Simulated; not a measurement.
**FeB2: the effect of functional**

The system is FeB2.

```
Fe B
1.0
     2.98284    0.00000    0.00000
    -1.49142    2.58321    0.00000
     0.00000    0.00000    2.97304
Fe B
1 2
Direct
  0.00000 0.00000 0.00000
  0.66667 0.33333 0.50000
  0.33333 0.66667 0.50000
```

The cell isn't the ideal one: volume scaled by 0.94.

Alike in all runs:

```yaml
Program: an electronic-structure code
Task: single point
Potentials_or_basis: built-in PAW
k_mesh: 10 × 10 × 9
Occupations: fermi-dirac, width 0.05 eV
Spin: collinear spin, ferromagnetic start
Starting_moments: "[3.0, 0.0, 0.0] μB"
```

**Question.** One run gave: pressure -21.5 GPa; moment 0.91 μB. Which functional did it use?
A. PBE
B. PBEsol
C. r2SCAN
D. LDA

**Answer.** D.

```tsv
functional	cutoff	pressure (GPa)	moment (μB)
r2SCAN	500 eV (not typed: the program's choice for these potentials)	8.6	2.95
LDA	420 eV (not typed: the program's choice for these potentials)	-21.5	0.91
PBE	420 eV (not typed: the program's choice for these potentials)	-5.2	1.40
PBEsol	420 eV (not typed: the program's choice for these potentials)	-13.9	1.06
```

Caveats: a cell with one magnetic atom can't hold antiferromagnetic order, which such compounds often take; the PAW data sets come from PBE, with cores solved anew for the run's functional, which leaves a small shift of forces and pressure (some runs); the magnetic or orbital state may not be the lowest (some runs).

Wall times with 3 atoms in the input: PBE single point, 6.1 s; LDA single point, 6.2 s; r2SCAN single point, 13 s; PBEsol single point, 16 s. They ran on one thread of Intel Xeon at 2.3 GHz. Launch command: `dft run input.yaml --threads 1 --pin off --max-ram 3584MiB --backend cpu --events-out ev --progress --plain --runs-dir out`. The times give a sense of scale, and aren't a controlled comparison. The hosts were shared, and the program was a development build.
